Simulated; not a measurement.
# CH5NOSi: one molecule under many settings, part 2 of 2

Gaussian basis; the settings change from run to run.

## Step 6: B3LYP5/pcseg-2

Set apart from the defaults: relativity set to none, the search for lower states set to light.

File in.yaml:

```yaml
crystal:
  periodic: [false, false, false]
  atoms:
    - {symbol: N, position_ang: [0.551205, 1.216412, -1.085435]}
    - {symbol: C, position_ang: [0.457253, 0.489156, -0.054702]}
    - {symbol: O, position_ang: [1.285905, 0.703265, 0.985042]}
    - {symbol: Si, position_ang: [-0.752500, -0.944990, 0.251778]}
    - {symbol: H, position_ang: [-0.125657, 0.956090, -1.795603]}
    - {symbol: H, position_ang: [1.859618, 1.445138, 0.735391]}
    - {symbol: H, position_ang: [-1.602204, -1.052761, -0.960222]}
    - {symbol: H, position_ang: [0.002638, -2.204001, 0.464106]}
    - {symbol: H, position_ang: [-1.587758, -0.654510, 1.442645]}
basis:
  gaussian: {orbitals: pcseg-2}
hamiltonian: {xc: {name: B3LYP5}, pseudopotentials: {relativity: none}}
scf: {lower_state_search: light}
output: {forces: true}
```

The run is started by

```bash
$ dft run in.yaml --threads 2 --pin off --events-out ev --progress --plain --max-ram 4352MiB
```

Standard output (excerpt; [...] marks lines left out):

```text
Functional definition: B3LYP5
  name "B3LYP5"
  cite "Stephens, Devlin, Chabalowski & Frisch, J. Phys. Chem. 98, 11623 (1994) doi:10.1021/j100096a001"
  cite "Becke, Phys. Rev. A 38, 3098 (1988) doi:10.1103/PhysRevA.38.3098"
  cite "Lee, Yang & Parr, Phys. Rev. B 37, 785 (1988) doi:10.1103/PhysRevB.37.785"
  cite "Vosko, Wilk & Nusair, Can. J. Phys. 58, 1200 (1980) doi:10.1139/p80-159"
[...]
1009 factors; their error is unknown
[...]
mean field -12531.69877402 eV, -460.5314356545 hartree, gradient 1.5e-5 eV, S^2 0.000000; 0 other end points of the search recorded, 0 dependent functions left out
[...]
reference -12531.69906335 eV, -460.5314462875 hartree; 20, 20 occupied and 174, 174 virtual orbitals, 1009 factors
Total energy: -12531.69906335 eV, -460.5314462875 hartree
Atom 0 at     0.551205     1.216412    -1.085435 Å, force    -0.026550     0.095673    -0.196913 eV/Å
Atom 1 at     0.457253     0.489156    -0.054702 Å, force    -0.223096    -0.155253    -0.133054 eV/Å
Atom 2 at     1.285905     0.703265     0.985042 Å, force     0.240172     0.093858     0.252678 eV/Å
Atom 3 at    -0.752500    -0.944990     0.251778 Å, force    -0.127858    -0.161301     0.052348 eV/Å
Atom 4 at    -0.125657     0.956090    -1.795603 Å, force     0.031897     0.050504    -0.026822 eV/Å
Atom 5 at     1.859618     1.445138     0.735391 Å, force     0.058918     0.022014     0.062100 eV/Å
Atom 6 at    -1.602204    -1.052761    -0.960222 Å, force     0.047807     0.001893     0.074243 eV/Å
Atom 7 at     0.002638    -2.204001     0.464106 Å, force    -0.045950     0.071568    -0.013633 eV/Å
Atom 8 at    -1.587758    -0.654510     1.442645 Å, force     0.044661    -0.018955    -0.070947 eV/Å
Dipole moment:    -0.160108    -0.156700    -0.013067 e Å
```

It took 2.1 s on 2 threads of Intel Xeon 6975P-C, shared host; peak memory 0.4 GiB.

Largest force 0.361 eV/Å, dipole 1.08 D.

## Step 7: SVWN5/6-31G

Options: atoms shaken by 0.03 Å.

File in.yaml:

```yaml
crystal:
  periodic: [false, false, false]
  atoms:
    - {symbol: N, position_ang: [0.539449, 1.228276, -1.110226]}
    - {symbol: C, position_ang: [0.422963, 0.432129, -0.089291]}
    - {symbol: O, position_ang: [1.306696, 0.707195, 0.967287]}
    - {symbol: Si, position_ang: [-0.764054, -0.914049, 0.213579]}
    - {symbol: H, position_ang: [-0.121616, 0.989711, -1.820218]}
    - {symbol: H, position_ang: [1.829510, 1.460232, 0.719876]}
    - {symbol: H, position_ang: [-1.608252, -1.013390, -0.944798]}
    - {symbol: H, position_ang: [0.003422, -2.181785, 0.492533]}
    - {symbol: H, position_ang: [-1.605101, -0.647951, 1.350438]}
basis:
  gaussian: {orbitals: 6-31G}
hamiltonian: {xc: {name: SVWN5}}
```

Launched as before.

Standard output:

```text
Functional definition: SVWN5
  name "SVWN5"
  cite "Dirac, Proc. Camb. Phil. Soc. 26, 376 (1930) doi:10.1017/S0305004100016108"
  cite "Slater, Phys. Rev. 81, 385 (1951) doi:10.1103/PhysRev.81.385"
  cite "Vosko, Wilk & Nusair, Can. J. Phys. 58, 1200 (1980) doi:10.1139/p80-159"
  exchange = slater_x
  correlation = vwn5_c
634 factors; integrals over basis functions are off by at most 2.5e-4 eV
mean field evaluation 1: about -12453.6193 eV, gradient 5.8e1 eV
mean field evaluation 2: about -12427.5565 eV, gradient 1.1e2 eV
mean field evaluation 4: about -12460.1635 eV, gradient 1.3e1 eV
mean field evaluation 8: about -12460.4870 eV, gradient 2.7e-1 eV
mean field -12460.48718393 eV, -457.9144579880 hartree, gradient 5.3e-5 eV, S^2 0.000000; 0 other end points of the search recorded, 0 dependent functions left out
reference -12460.48721299 eV, -457.9144590557 hartree; 20, 20 occupied and 30, 30 virtual orbitals, 634 factors
Total energy: -12460.48721299 eV, -457.9144590557 hartree
```

Wall time 0.3 s (2 threads of Intel Xeon 6975P-C, shared host); peak memory 0.4 GiB.

## Step 8: B3LYP/def2-TZVP

File in.yaml:

```yaml
crystal:
  periodic: [false, false, false]
  atoms:
    - {symbol: N, position_ang: [0.551205, 1.216412, -1.085435]}
    - {symbol: C, position_ang: [0.457253, 0.489156, -0.054702]}
    - {symbol: O, position_ang: [1.285905, 0.703265, 0.985042]}
    - {symbol: Si, position_ang: [-0.752500, -0.944990, 0.251778]}
    - {symbol: H, position_ang: [-0.125657, 0.956090, -1.795603]}
    - {symbol: H, position_ang: [1.859618, 1.445138, 0.735391]}
    - {symbol: H, position_ang: [-1.602204, -1.052761, -0.960222]}
    - {symbol: H, position_ang: [0.002638, -2.204001, 0.464106]}
    - {symbol: H, position_ang: [-1.587758, -0.654510, 1.442645]}
basis:
  gaussian: {orbitals: def2-TZVP}
hamiltonian: {xc: {name: B3LYP}}
```

The command is unchanged.

Standard output (excerpt; [...] marks lines left out):

```text
Functional definition: B3LYP
  name "B3LYP"
  cite "Stephens, Devlin, Chabalowski & Frisch, J. Phys. Chem. 98, 11623 (1994) doi:10.1021/j100096a001"
  cite "Becke, Phys. Rev. A 38, 3098 (1988) doi:10.1103/PhysRevA.38.3098"
  cite "Lee, Yang & Parr, Phys. Rev. B 37, 785 (1988) doi:10.1103/PhysRevB.37.785"
  cite "Vosko, Wilk & Nusair, Can. J. Phys. 58, 1200 (1980) doi:10.1139/p80-159"
[...]
967 factors; their error is unknown
[...]
mean field -12535.51946743 eV, -460.6718435479 hartree, gradient 4.7e-5 eV, S^2 0.000000; 0 other end points of the search recorded, 0 dependent functions left out
reference -12535.51971282 eV, -460.6718525658 hartree; 20, 20 occupied and 140, 140 virtual orbitals, 967 factors
Total energy: -12535.51971282 eV, -460.6718525658 hartree
```

It took 1.2 s on 2 threads of Intel Xeon 6975P-C, shared host; peak memory 0.4 GiB.

## Step 9: B2GP-PLYP/def2-TZVPP

in.yaml: that of step 8 with these lines changed.

```diff
@@ -13,3 +13,4 @@
 basis:
-  gaussian: {orbitals: def2-TZVP}
-hamiltonian: {xc: {name: B3LYP}}
+  gaussian: {orbitals: def2-TZVPP}
+hamiltonian: {xc: {name: B2GP-PLYP}}
+output: {forces: true}
```

Launched as before.

Standard output (excerpt; [...] marks lines left out):

```text
Functional definition: B2GP-PLYP
  name "B2GP-PLYP"
  cite "Karton, Tarnopolsky, Lamère, Schatz & Martin, J. Phys. Chem. A 112, 12868 (2008) doi:10.1021/jp801805p"
  cite "Becke, Phys. Rev. A 38, 3098 (1988) doi:10.1103/PhysRevA.38.3098"
  cite "Lee, Yang & Parr, Phys. Rev. B 37, 785 (1988) doi:10.1103/PhysRevB.37.785"
[...]
1226 factors; integrals over basis functions are off by at most 9.5e-4 eV
[...]
mean field -12517.91038785 eV, -460.0247218090 hartree, gradient 4.7e-6 eV, S^2 0.000000; 0 other end points of the search recorded, 0 dependent functions left out
8 core orbitals not correlated: weight in the atoms' cores, before any rotation towards them, 1.000 or more for the frozen orbitals, at most 0.000 for the correlated occupied ones
reference -12517.91050473 eV, -460.0247261043 hartree; 12, 12 occupied and 185, 185 virtual orbitals, 1226 factors
second order -22.81894185 eV of doubles, -0.00000000 eV of singles
[...]
Total energy: -12526.12532379 eV, -460.3266151367 hartree
Atom 0 at     0.551205     1.216412    -1.085435 Å, force    -0.035537     0.156256    -0.311360 eV/Å
Atom 1 at     0.457253     0.489156    -0.054702 Å, force    -0.249081    -0.264785     0.002587 eV/Å
Atom 2 at     1.285905     0.703265     0.985042 Å, force     0.261770     0.179353     0.149211 eV/Å
Atom 3 at    -0.752500    -0.944990     0.251778 Å, force    -0.115933    -0.138492     0.033742 eV/Å
Atom 4 at    -0.125657     0.956090    -1.795603 Å, force     0.086547     0.025464     0.105966 eV/Å
Atom 5 at     1.859618     1.445138     0.735391 Å, force    -0.077824    -0.112096     0.051743 eV/Å
Atom 6 at    -1.602204    -1.052761    -0.960222 Å, force     0.113317     0.014706     0.160692 eV/Å
Atom 7 at     0.002638    -2.204001     0.464106 Å, force    -0.098825     0.175238    -0.029542 eV/Å
Atom 8 at    -1.587758    -0.654510     1.442645 Å, force     0.115564    -0.035643    -0.163039 eV/Å
Dipole moment:    -0.152278    -0.145648    -0.017855 e Å
```

Run time: 8 s. Hardware: 2 threads of Intel Xeon 6975P-C, shared host; peak memory 0.65 GiB.

Largest force 0.364 eV/Å, dipole 1.02 D.

## Step 10: LC-wPBE/6-31G

Options: high accuracy, the search for lower states set to full.

in.yaml: that of step 9 with these lines changed.

```diff
@@ -13,4 +13,6 @@
 basis:
-  gaussian: {orbitals: def2-TZVPP}
-hamiltonian: {xc: {name: B2GP-PLYP}}
+  gaussian: {orbitals: 6-31G}
+hamiltonian: {xc: {name: LC-wPBE}}
+accuracy: high
+scf: {lower_state_search: full}
 output: {forces: true}
```

Launched as before.

Standard output (excerpt; [...] marks lines left out):

```text
Functional definition: LC-wPBE
  name "LC-wPBE"
  cite "Vydrov & Scuseria, J. Chem. Phys. 125, 234109 (2006) doi:10.1063/1.2409292"
  cite "Heyd & Scuseria, J. Chem. Phys. 120, 7274 (2004) doi:10.1063/1.1668634"
  cite "Ernzerhof & Perdew, J. Chem. Phys. 109, 3313 (1998) doi:10.1063/1.476928"
  cite "Perdew, Burke & Ernzerhof, Phys. Rev. Lett. 77, 3865 (1996) doi:10.1103/PhysRevLett.77.3865"
  parent pbe
[...]
1274 factors; integrals over basis functions are off by at most 4.2e-9 eV
443 factors; integrals over basis functions are off by at most 2.4e-9 eV
[...]
mean field -12523.59896970 eV, -460.2337733363 hartree, gradient 1.8e-8 eV, S^2 0.000000; 0 other end points of the search recorded, 0 dependent functions left out
[...]
reference -12523.59896970 eV, -460.2337733363 hartree; 20, 20 occupied and 30, 30 virtual orbitals, 1274 factors
Total energy: -12523.59896970 eV, -460.2337733363 hartree
Atom 0 at     0.551205     1.216412    -1.085435 Å, force    -0.069225     0.192695    -0.425063 eV/Å
Atom 1 at     0.457253     0.489156    -0.054702 Å, force    -0.635550    -0.615934    -0.074291 eV/Å
Atom 2 at     1.285905     0.703265     0.985042 Å, force     0.293878    -0.044190     0.567773 eV/Å
Atom 3 at    -0.752500    -0.944990     0.251778 Å, force     0.021599    -0.094809     0.195654 eV/Å
Atom 4 at    -0.125657     0.956090    -1.795603 Å, force     0.008193     0.247489    -0.388864 eV/Å
Atom 5 at     1.859618     1.445138     0.735391 Å, force     0.522773     0.425871     0.180891 eV/Å
Atom 6 at    -1.602204    -1.052761    -0.960222 Å, force    -0.130415    -0.022817    -0.177054 eV/Å
Atom 7 at     0.002638    -2.204001     0.464106 Å, force     0.085915    -0.132482     0.005024 eV/Å
Atom 8 at    -1.587758    -0.654510     1.442645 Å, force    -0.097169     0.044176     0.115930 eV/Å
Dipole moment:    -0.207781    -0.156463    -0.093546 e Å
```

Run time: 2 s. Hardware: 2 threads of Intel Xeon 6975P-C, shared host; peak memory 0.4 GiB.

Largest force 0.888 eV/Å, dipole 1.33 D.

## Step 11: The runs in one table

| level | charge | multiplicity | geometry | functions | energy (eV) | time |
| --- | --- | --- | --- | --- | --- | --- |
| B97M-V/pcseg-2 | 0 | 3 | scaled | 194 | -12526.894 | 6.5 s |
| wB97/def2-mTZVPP | 0 | 1 | shaken, point charge | 119 | -12531.606 | 2.6 s |
| B3LYP/def2-TZVPD | -1 | 2 | shaken | 202 | -12534.655 | 25 s |
| PBE0/cc-pVTZ | 0 | 1 | relaxed | 194 | -12526.093 | 2.1 s |
| B3LYP5/pcseg-2 | 0 | 1 | relaxed | 194 | -12531.699 | 2.1 s |
| SVWN5/6-31G | 0 | 1 | shaken | 50 | -12460.487 | 0.3 s |
| B3LYP/def2-TZVP | 0 | 1 | relaxed | 160 | -12535.520 | 1.2 s |
| B2GP-PLYP/def2-TZVPP | 0 | 1 | relaxed | 205 | -12526.125 | 8 s |
| LC-wPBE/6-31G | 0 | 1 | relaxed | 50 | -12523.599 | 2 s |

## Step 12: Outcome

The summary covers parts 1 to 2.

```
                                         quantity                   value
                                             runs                       9
                                         quickest      SVWN5/6-31G, 0.3 s
                                          slowest  B3LYP/def2-TZVPD, 25 s
spread of total energies, same state and geometry                 11.9 eV
                  dipole, same state and geometry          0.88 to 1.33 D
```

What this shows: B3LYP/def2-TZVPD took 83 times as long as SVWN5/6-31G. The jobs differ in tasks and options as well as level. At the PBE0-D4/def2-TZVP geometry and in the same state, runs without warnings or point charges leave forces up to 0.89 eV/Å (LC-wPBE/6-31G). At that geometry and state the dipole changes by 51 % between the lowest and highest value.
